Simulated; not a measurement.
# Re7B3 (P6_3mc): from the first guess to the electronic structure, part 4 of 4

Task: find the zero-pressure cell of Re7B3 (P6_3mc) and describe its electrons.

DFT r²SCAN, scalar-relativistic, plane waves, PAW (the target; the first runs use scalar-relativistic PBE).

## 7. Bands and density of states at the final cell

The input, input.yaml:

```yaml
crystal:
  lattice:
    - [7.4999388768, 0.0, 0.0]
    - [-3.7499694384, 6.4951375941, 0.0]
    - [0.0, 0.0, 4.8886117307]
  atoms:
    - { symbol: Re, position: [0.3333333333, 0.6666666667, 0.0858734438] }
    - { symbol: Re, position: [0.6666666667, 0.3333333333, 0.5858734438] }
    - { symbol: Re, position: [0.7547203271, 0.8773601636, 0.252379501] }
    - { symbol: Re, position: [0.1226398364, 0.8773601636, 0.252379501] }
    - { symbol: Re, position: [0.1226398364, 0.2452796729, 0.252379501] }
    - { symbol: Re, position: [0.2452796729, 0.1226398364, 0.752379501] }
    - { symbol: Re, position: [0.8773601636, 0.1226398364, 0.752379501] }
    - { symbol: Re, position: [0.8773601636, 0.7547203271, 0.752379501] }
    - { symbol: Re, position: [0.9088058914, 0.4544029457, 0.0489650613] }
    - { symbol: Re, position: [0.5455970543, 0.4544029457, 0.0489650613] }
    - { symbol: Re, position: [0.5455970543, 0.0911941086, 0.0489650613] }
    - { symbol: Re, position: [0.0911941086, 0.5455970543, 0.5489650613] }
    - { symbol: Re, position: [0.4544029457, 0.5455970543, 0.5489650613] }
    - { symbol: Re, position: [0.4544029457, 0.9088058914, 0.5489650613] }
    - { symbol: B, position: [0.3796004895, 0.1898002448, 0.3406916197] }
    - { symbol: B, position: [0.8101997552, 0.1898002448, 0.3406916197] }
    - { symbol: B, position: [0.8101997552, 0.6203995105, 0.3406916197] }
    - { symbol: B, position: [0.6203995105, 0.8101997552, 0.8406916197] }
    - { symbol: B, position: [0.1898002448, 0.8101997552, 0.8406916197] }
    - { symbol: B, position: [0.1898002448, 0.3796004895, 0.8406916197] }
basis:
  ecutwfc: 500
  ecutrho_ratio: 4
kpoints:
  mp_grid: { grid: [6, 6, 8] }
  band_path:
    path:
      - [[0.0, 0.0, 0.0], [0.5, 0.0, 0.0], [0.33333333, 0.33333333, 0.0], [0.0, 0.0, 0.0], [0.0, 0.0, 0.5], [0.5, 0.0, 0.5], [0.33333333, 0.33333333, 0.5], [0.0, 0.0, 0.5]]
      - [[0.5, 0.0, 0.5], [0.5, 0.0, 0.0]]
      - [[0.33333333, 0.33333333, 0.5], [0.33333333, 0.33333333, 0.0]]
    npoints: 10
hamiltonian:
  xc: r2scan
scf:
  occupations: { method: gaussian, width: 0.05 }
  n_extra_bands: 74
output:
  forces: true
  stress: true
  eigenvalues: true
  populations: true
  dos: { projected: true, de: 0.02, nscf_kmesh: { grid: [9, 9, 12] } }
  bader: false
```

The run is started by

```console
> dft run input.yaml --threads 4 --pin off --max-ram 10240MiB --backend cpu --events-out ev --progress --plain --runs-dir out
```

The log of the run:

```text
Warning: RAYON_NUM_THREADS=4 ignored (pool sized by the plan → 4); use --threads N
scf.n_extra_bands = 74 over 114 filled bands (N_el = 228.0): the run solves 188 bands
[... 10 set-up lines as earlier in the session ...]
Crystal: 20 atoms, lattice volume = 238.140 Å³
Basis set: ecut = 500 eV, 6083 PW (Γ), exchange–correlation on 240×240×144 points (64 copies of the dense FFT grid, shifted against one another)
Bands: 188, of which v1, the nominal top of the filled ones, is band 114 counted from 1 (113 counted from 0)
[... 2 set-up lines as earlier in the session ...]
k-points: 35 of 288 (time reversal used)
[... 10 set-up lines as earlier in the session ...]
SCF iter   1: F=—  HF=-153275.247787 eV  |F-HF|=—  |Δ(HF+E_count)|=         —  Δρ=1.33e-2  dr2=4.64e-1  dr2_τ=1.87e0  ethr=1.77e-3  ⟨swp⟩=5.3  Hψ=25878  notcnv=0  defer=1101
preconditioner: auto → Kerker (q_TF=auto, 2.709 Å⁻¹)  [metal: Δε(μ)=0.016 eV  Ē_g=12.656 eV  σ=0.050 eV  W_gap=0.17  n_scr=70 (ndim 8)  ℏωp=25.9 eV  f_vac=0.000  D(μ)=7.53/eV (n_scr^D=56)]
SCF iter   2: F=—  HF=-153275.548188 eV  |F-HF|=—  |Δ(HF+E_count)|=   3.00e-1  Δρ=7.08e-3  dr2=1.06e-1  dr2_τ=6.88e-3  ethr=2.04e-4  ⟨swp⟩=2.0  Hψ=9882  notcnv=0  defer=2333
SCF iter   3: F=—  HF=-153275.552709 eV  |F-HF|=—  |Δ(HF+E_count)|=   4.52e-3  Δρ=1.48e-3  dr2=5.92e-3  dr2_τ=1.57e-3  ethr=4.63e-5  ⟨swp⟩=2.0  Hψ=6534  notcnv=0  defer=2333
SCF iter   4: F=—  HF=-153275.553384 eV  |F-HF|=—  |Δ(HF+E_count)|=   6.76e-4  Δρ=6.19e-4  dr2=1.27e-3  dr2_τ=3.80e-4  ethr=2.60e-6  ⟨swp⟩=2.0  Hψ=6033  notcnv=0  defer=2333
SCF iter   5: F=—  HF=-153275.553413 eV  |F-HF|=—  |Δ(HF+E_count)|=   2.91e-5  Δρ=1.42e-4  dr2=4.29e-5  dr2_τ=9.00e-6  ethr=5.56e-7  ⟨swp⟩=2.0  Hψ=5932  notcnv=0  defer=2333
SCF iter   6: F=—  HF=-153275.554049 eV  |F-HF|=—  |Δ(HF+E_count)|=   6.35e-4  Δρ=6.05e-5  dr2=1.74e-5  dr2_τ=3.93e-6  ethr=1.88e-8  ⟨swp⟩=2.0  Hψ=6413  notcnv=0  defer=2333
SCF iter   7: F=—  HF=-153275.554047 eV  |F-HF|=—  |Δ(HF+E_count)|=   1.40e-6  Δρ=1.73e-5  dr2=8.65e-7  dr2_τ=2.77e-7  ethr=7.64e-9  ⟨swp⟩=2.0  Hψ=6042  notcnv=0  defer=2333
SCF iter   8: F=-153275.554047 eV  HF=-153275.554047 eV  |F-HF|=7.33e-9  |Δ(HF+E_count)|=   2.03e-8  Δρ=4.34e-6  dr2=5.35e-8  dr2_τ=6.15e-9  ethr=4.39e-11  ⟨swp⟩=10.6  Hψ=35957  notcnv=0
SCF 1 converged in 8 iterations: F = -153275.554047 eV  dr2 = 5.35e-8
NSCF: frozen V_eff on 93 k-points
NSCF: frozen V_eff on 84 k-points
SCF converged after 8 iterations
Free energy (F): -153275.554047 eV
Harris-Foulkes:  -153275.554047 eV  (|F-HF|=7.33e-9)
Internal energy: -153275.544662 eV  (E = F + TS)
E sigma→0 (E₀):  -153275.549354 eV
Entropy (-TS):   -0.009386 eV (-0.469 meV/atom)
Fermi energy:    23.202136 eV
--- Per-component energies (eV) ---
  E_band       = -1227.843519
  E_kinetic    = 7892.845903
  E_local      = -11391.134278  (includes V_loc(G=0)·N_el)
  E_nonlocal   = 756.495354
  E_hartree    = 4142.134089
  E_xc         = -5613.595851
  E_vxc        = -5030.163677  (∫ρ·V_xc dr)
  E_paw        = -122128.564145  (= ΣΔE_a)
  E_vpaw       = -2001.383560  (= ΣTr[D̂ρ^β])
  E_aug_tail   = -0.000494  (compensation charges beyond the density's cutoff)
  E_vtau       = 261.225941  (kinetic-family band-sum trace: ∫τ·v_τ [+ j·A + Jᵃ·Aᵃ] dr)
  E_ewald      = -26927.022400
  E_core_change = -6.702841  (= ΣΔE_core)
  E_smearing   = -0.009386  (= −TS)
  E_closure    = 0.000000  (closes the sum)
  Σ components = -153275.554047   (vs F -153275.554047, Δ=0.00e0)
--- Forces (eV/Å), atoms counted from 1 ---
  atom   1  Re     0.00000000     0.00000000     0.00108452
  atom   2  Re     0.00000000    -0.00000000     0.00108452
  atom   3  Re    -0.00485790    -0.00280471    -0.00427321
  atom   4  Re     0.00485790    -0.00280471    -0.00427321
  atom   5  Re     0.00000000     0.00560942    -0.00427321
  atom   6  Re     0.00485790     0.00280471    -0.00427321
  atom   7  Re    -0.00485790     0.00280471    -0.00427321
  atom   8  Re     0.00000000    -0.00560942    -0.00427321
  atom   9  Re     0.00291872     0.00168512    -0.00067798
  atom  10  Re    -0.00291872     0.00168512    -0.00067798
  atom  11  Re    -0.00000000    -0.00337024    -0.00067798
  atom  12  Re    -0.00291872    -0.00168512    -0.00067798
  atom  13  Re     0.00291872    -0.00168512    -0.00067798
  atom  14  Re    -0.00000000     0.00337024    -0.00067798
  atom  15  B     -0.00503267    -0.00290561     0.00459194
  atom  16  B      0.00503267    -0.00290561     0.00459194
  atom  17  B     -0.00000000     0.00581123     0.00459194
  atom  18  B      0.00503267     0.00290561     0.00459194
  atom  19  B     -0.00503267     0.00290561     0.00459194
  atom  20  B      0.00000000    -0.00581123     0.00459194
  max |Σ_I F_I| component: 1.36e-5 eV/Å
--- Stress (GPa, compression-positive) ---
        0.009402       0.000000      -0.000000
        0.000000       0.009402       0.000000
        0.000000      -0.000000      -0.014849
  P = ⅓ Tr σ = 0.0013 GPa (0.013 kbar)
--- Band table (eV; the first three rows and the last of 35) ---
  k-point 0: bands = ["-59.2270", "-59.1764", "-59.1764", "-59.1618", "-59.1236", "-59.1236", "-59.0439", "-59.0349", "-59.0224", "-58.9877", "-58.9877", "-58.9858", "-58.9663", "-58.9663", "-21.0139", "-20.8534", "-20.8534", "-20.8421", "-20.8080", "-20.8080", "-20.7819", "-20.7353", "-20.7353", "-20.6594", "-20.6415", "-20.6345", "-20.5910", "-20.5910", "-20.5499", "-20.5499", "-20.4576", "-20.4143", "-20.4143", "-20.3879", "-20.3835", "-20.3835", "-20.3433", "-20.3400", "-20.3400", "-20.2199", "-20.1923", "-20.1923", "-20.1756", "-20.1756", "-20.1519", "-20.1221", "-20.1079", "-20.1079", "-20.1007", "-20.0647", "-20.0647", "-19.9987", "-19.9987", "-19.9794", "-19.9223", "-19.9223", "10.0223", "12.9591", "13.1860", "13.1860", "13.2553", "13.2553", "14.4869", "14.9953", "15.0858", "15.0858", "16.2598", "16.6686", "16.7271", "16.7271", "17.3112", "17.3112", "17.3626", "17.3626", "17.4075", "17.6945", "17.6945", "17.8544", "17.9985", "17.9985", "18.0429", "18.5227", "18.8169", "18.8644", "18.8644", "19.0434", "19.0659", "19.0659", "19.1097", "19.1253", "19.1253", "19.5180", "19.6629", "19.8047", "19.8047", "20.1465", "20.1465", "20.1892", "20.1892", "20.6817", "20.7456", "20.7595", "20.7595", "20.8129", "20.8129", "21.6388", "22.0562", "22.0562", "22.2575", "22.2575", "22.4701", "22.8016", "22.8016", "22.8564", "23.0122", "23.0122", "23.4700", "23.4848", "23.5493", "23.8168", "23.8168", "24.8669", "24.8669", "25.0178", "25.1403", "25.1403", "25.5564", "25.5564", "25.9184", "25.9184", "25.9581", "26.0762", "26.0762", "26.4349", "26.5769", "26.5769", "26.6273", "26.9692", "27.8343", "28.4585", "28.4585", "28.6769", "28.9238", "29.1076", "29.1076", "29.2073", "29.2073", "30.0050", "30.2099", "30.2099", "30.7922", "30.7922", "30.9760", "31.3717", "31.3717", "31.4871", "32.0004", "32.0812", "32.0812", "32.6314", "32.6314", "33.7826", "33.7826", "33.8996", "33.8996", "34.2774", "34.8017", "35.2388", "36.1956", "36.2567", "36.4898", "36.4898", "37.0436", "37.0436", "37.3263", "37.3547", "37.4629", "37.5763", "37.6654", "37.6654", "38.5524", "38.5524", "38.8851", "39.1155", "39.1155", "39.4403", "39.4403", "39.7722"]
  k-point 1: bands = ["-59.2244", "-59.1744", "-59.1744", "-59.1641", "-59.1256", "-59.1256", "-59.0439", "-59.0353", "-59.0211", "-58.9872", "-58.9869", "-58.9869", "-58.9671", "-58.9671", "-20.9887", "-20.8718", "-20.8718", "-20.8693", "-20.7944", "-20.7830", "-20.7830", "-20.7433", "-20.7433", "-20.6348", "-20.6322", "-20.6215", "-20.6111", "-20.6111", "-20.5323", "-20.5323", "-20.4472", "-20.4164", "-20.4164", "-20.3847", "-20.3663", "-20.3663", "-20.3599", "-20.3545", "-20.3545", "-20.2127", "-20.1825", "-20.1825", "-20.1738", "-20.1738", "-20.1448", "-20.1402", "-20.1122", "-20.1122", "-20.1006", "-20.0687", "-20.0687", "-20.0077", "-19.9952", "-19.9952", "-19.9252", "-19.9252", "10.1522", "12.8854", "13.2073", "13.2073", "13.2953", "13.2953", "14.6083", "14.9873", "15.1020", "15.1020", "16.2936", "16.3767", "16.3767", "16.4462", "17.3340", "17.3340", "17.4089", "17.4089", "17.4391", "17.7961", "17.9027", "17.9027", "17.9329", "18.0539", "18.0539", "18.3433", "18.6966", "18.6966", "18.7207", "19.0751", "19.0751", "19.1391", "19.1391", "19.1717", "19.2341", "19.5959", "19.7717", "19.8740", "19.8740", "20.0389", "20.0389", "20.1818", "20.1818", "20.5903", "20.6411", "20.8169", "20.8169", "20.9832", "20.9832", "21.7118", "21.9563", "21.9563", "22.1727", "22.1727", "22.2657", "22.8330", "22.8330", "22.8998", "22.8998", "22.9038", "23.5719", "23.5818", "23.6291", "23.9624", "23.9624", "24.6726", "24.7370", "24.7370", "25.3476", "25.3476", "25.6648", "25.6648", "25.9660", "25.9660", "26.0462", "26.0530", "26.0530", "26.4812", "26.5388", "26.5388", "26.5675", "26.9140", "27.9882", "28.1557", "28.1557", "28.4279", "29.0388", "29.0388", "29.1564", "29.3738", "29.3738", "29.8897", "30.2373", "30.2373", "30.6411", "30.6411", "31.1982", "31.1982", "31.2320", "31.5285", "32.0810", "32.0810", "32.2850", "32.8919", "32.8919", "33.7514", "33.7514", "33.9801", "34.2155", "34.2155", "34.5960", "35.4187", "36.1755", "36.1755", "36.2961", "36.6427", "37.2956", "37.2956", "37.3568", "37.4455", "37.4946", "37.5359", "37.5948", "37.5948", "38.4421", "38.4421", "38.7740", "38.9308", "38.9308", "39.7367", "39.7367", "39.7902"]
  k-point 2: bands = ["-59.2170", "-59.1707", "-59.1687", "-59.1687", "-59.1314", "-59.1314", "-59.0434", "-59.0366", "-59.0172", "-58.9912", "-58.9845", "-58.9845", "-58.9694", "-58.9694", "-20.9325", "-20.9129", "-20.8833", "-20.8833", "-20.8095", "-20.7634", "-20.7634", "-20.7538", "-20.7538", "-20.6576", "-20.6576", "-20.6054", "-20.6047", "-20.5843", "-20.4856", "-20.4856", "-20.4206", "-20.4206", "-20.4201", "-20.4016", "-20.3781", "-20.3781", "-20.3724", "-20.3328", "-20.3328", "-20.1998", "-20.1894", "-20.1686", "-20.1686", "-20.1674", "-20.1674", "-20.1302", "-20.1250", "-20.1250", "-20.1009", "-20.0810", "-20.0792", "-20.0792", "-19.9858", "-19.9858", "-19.9333", "-19.9333", "10.5238", "12.6674", "13.2752", "13.2752", "13.3941", "13.3941", "14.8831", "14.9070", "15.1422", "15.1422", "15.8565", "15.8565", "16.0927", "16.4457", "17.3518", "17.3518", "17.3887", "17.3887", "17.4754", "17.5339", "17.6044", "18.0318", "18.0318", "18.0472", "18.0472", "18.3406", "18.4810", "18.6178", "18.6178", "19.1282", "19.1282", "19.1970", "19.2076", "19.2076", "19.4658", "19.7742", "19.9520", "19.9520", "20.0650", "20.0650", "20.0969", "20.2597", "20.2597", "20.3237", "20.5047", "20.7632", "20.7632", "21.1550", "21.1550", "21.6918", "21.7923", "21.7923", "21.8075", "21.8854", "21.8854", "22.7392", "22.7392", "22.7666", "23.1592", "23.1592", "23.7593", "23.8498", "24.0693", "24.2144", "24.2144", "24.3009", "24.5344", "24.5344", "25.6796", "25.6796", "25.6847", "25.6847", "26.0367", "26.0786", "26.0786", "26.1035", "26.1035", "26.2389", "26.3901", "26.4925", "26.4925", "26.8938", "27.5641", "27.5641", "28.3044", "28.6339", "28.8722", "28.8722", "29.4588", "29.5684", "29.5684", "29.5975", "30.2360", "30.2360", "30.3658", "30.3658", "30.9610", "30.9724", "30.9724", "31.9990", "32.0635", "32.0635", "32.8002", "33.3785", "33.3785", "33.7522", "33.7533", "33.7533", "34.4345", "35.1074", "35.1074", "35.5134", "35.6133", "35.6133", "36.5446", "36.7205", "37.3453", "37.4661", "37.4661", "37.5375", "37.6231", "37.8092", "37.8092", "38.0967", "38.4930", "38.4930", "38.6840", "38.6840", "38.8892", "39.6706", "39.7867", "39.7867"]
  k-point 34: bands = ["-59.1904", "-59.1904", "-59.1534", "-59.1534", "-59.1503", "-59.1503", "-59.0387", "-59.0387", "-59.0085", "-59.0085", "-58.9769", "-58.9769", "-58.9739", "-58.9739", "-21.0039", "-21.0039", "-20.8458", "-20.8458", "-20.8355", "-20.8355", "-20.7162", "-20.7162", "-20.6649", "-20.6649", "-20.6362", "-20.6362", "-20.5360", "-20.5360", "-20.5257", "-20.5257", "-20.4531", "-20.4531", "-20.3296", "-20.3296", "-20.2905", "-20.2905", "-20.2732", "-20.2732", "-20.2630", "-20.2630", "-20.2252", "-20.2252", "-20.2158", "-20.2158", "-20.1753", "-20.1753", "-20.1579", "-20.1579", "-20.0827", "-20.0827", "-20.0682", "-20.0682", "-20.0223", "-20.0223", "-19.9885", "-19.9885", "12.5362", "12.5362", "12.6070", "12.6070", "13.1058", "13.1058", "14.8589", "14.8589", "15.3980", "15.3980", "15.6575", "15.6575", "16.8642", "16.8642", "16.9165", "16.9165", "17.1102", "17.1102", "17.4970", "17.4970", "17.6280", "17.6280", "17.8409", "17.8409", "18.0746", "18.0746", "18.2038", "18.2038", "18.6058", "18.6058", "19.0204", "19.0204", "19.1805", "19.1805", "19.5213", "19.5213", "19.7505", "19.7505", "20.0110", "20.0110", "20.1850", "20.1850", "20.3701", "20.3701", "20.6762", "20.6762", "21.0854", "21.0854", "21.6445", "21.6445", "21.8507", "21.8507", "22.9731", "22.9731", "23.3531", "23.3531", "23.5501", "23.5501", "23.6650", "23.6650", "23.7282", "23.7282", "23.9031", "23.9031", "24.2928", "24.2928", "24.4635", "24.4635", "24.7605", "24.7605", "25.3004", "25.3004", "25.4111", "25.4111", "25.7255", "25.7255", "26.2217", "26.2217", "26.5133", "26.5133", "26.5309", "26.5309", "26.9563", "26.9563", "28.1779", "28.1779", "28.5660", "28.5660", "29.4310", "29.4310", "29.5828", "29.5828", "30.3135", "30.3135", "30.8908", "30.8908", "31.3338", "31.3338", "32.2722", "32.2722", "32.8849", "32.8849", "33.3994", "33.3994", "33.4782", "33.4782", "33.9647", "33.9647", "34.7037", "34.7037", "35.1777", "35.1777", "35.1824", "35.1824", "35.9783", "35.9783", "37.0890", "37.0890", "37.9026", "37.9026", "38.0074", "38.0074", "38.2304", "38.2304", "38.8968", "38.8968", "39.1780", "39.1780", "39.2236", "39.2236", "39.6237", "39.6237"]
--- Löwdin populations: 20 sites ---
  site symbol       q [e]
     0     Re     14.5992
     1     Re     14.5992
     2     Re     14.5092
     3     Re     14.5092
     4     Re     14.5092
     5     Re     14.5092
     6     Re     14.5092
     7     Re     14.5092
     8     Re     14.5221
     9     Re     14.5221
    10     Re     14.5221
    11     Re     14.5221
    12     Re     14.5221
    13     Re     14.5221
    14      B      3.8317
    15      B      3.8317
    16      B      3.8317
    17      B      3.8317
    18      B      3.8317
    19      B      3.8317
  spilling = 0.007121 (of n_electrons = 228.000000)
```

Run time: 7.7 min. Hardware: 4 threads of Arm Neoverse V2, shared host; peak memory 4.3 GiB.

This gives: volume 11.907 Å³/atom, pressure 0.00 GPa, a metal on this mesh.

From the band file, the three levels under and over the Fermi level at the path's corners (eV, zero at the Fermi level):

```csv
point,filled,empty
Γ,-0.35 -0.19 -0.19,0.27 0.28 0.35
M,-0.76 -0.55 -0.35,0.18 0.39 0.52
K,-0.23 -0.15 -0.15,0.45 0.76 0.78
A,-0.21 -0.21 -0.21,1.26 1.26 1.61
L,-0.46 -0.05 -0.05,0.14 0.14 0.31
H,-1.35 -0.23 -0.23,0.15 0.15 0.35
```

Bands that cross the Fermi level on the path (counted from 0), with the number of crossings: 110: 3, 111: 3, 112: 4, 113: 4, 114: 7, 115: 9.

States per cell in windows of 1 eV (zero at the Fermi level), total and by projection:

```csv
from,to,total,Re 5d,B 2p
-7,-6,9.77,6.24,2.09
-6,-5,16.26,12.08,3.04
-5,-4,16.22,11.75,3.12
-4,-3,15.64,12.71,1.71
-3,-2,15.76,13.44,1.22
-2,-1,9.15,7.80,0.50
-1,0,9.86,9.09,0.31
0,1,10.90,9.81,0.57
1,2,13.01,11.42,0.88
2,3,15.20,13.14,1.07
3,4,8.81,6.85,1.10
4,5,6.30,3.51,1.65
5,6,6.40,2.92,2.05
```

Below -7 eV the file holds 15.0 more states, down to its end at -10 eV.

## 8. Outcome

The summary covers parts 1 to 4. Changes of volume or cell count from the first structure of part 1.

| quantity | value |
| --- | --- |
| space group | P6_3mc (No. 186) |
| conventional cell | a = 7.500 Å, b = 7.500 Å, c = 4.889 Å, α = 90.00°, β = 90.00°, γ = 120.00° |
| volume | 11.907 Å³/atom |
| pressure | 0.00 GPa |
| gap | none (metal) |
| states at the Fermi level | 9.1 per eV per cell |

Over the 4 runs shown the cell moved from 11.99 to 11.91 Å³/atom, a change of -0.7 %, where the pressure is zero within 0.01 GPa. r²SCAN puts the volume about 2 % below the PBE estimate, which also had a coarser mesh. There is no gap at this level of theory; the largest share of the states at the Fermi level is Re 5d (95 % of the projected weight). Spin–orbit coupling is left out, though the cell holds Re; in elements this heavy it can shift levels and gaps by tenths of an eV.
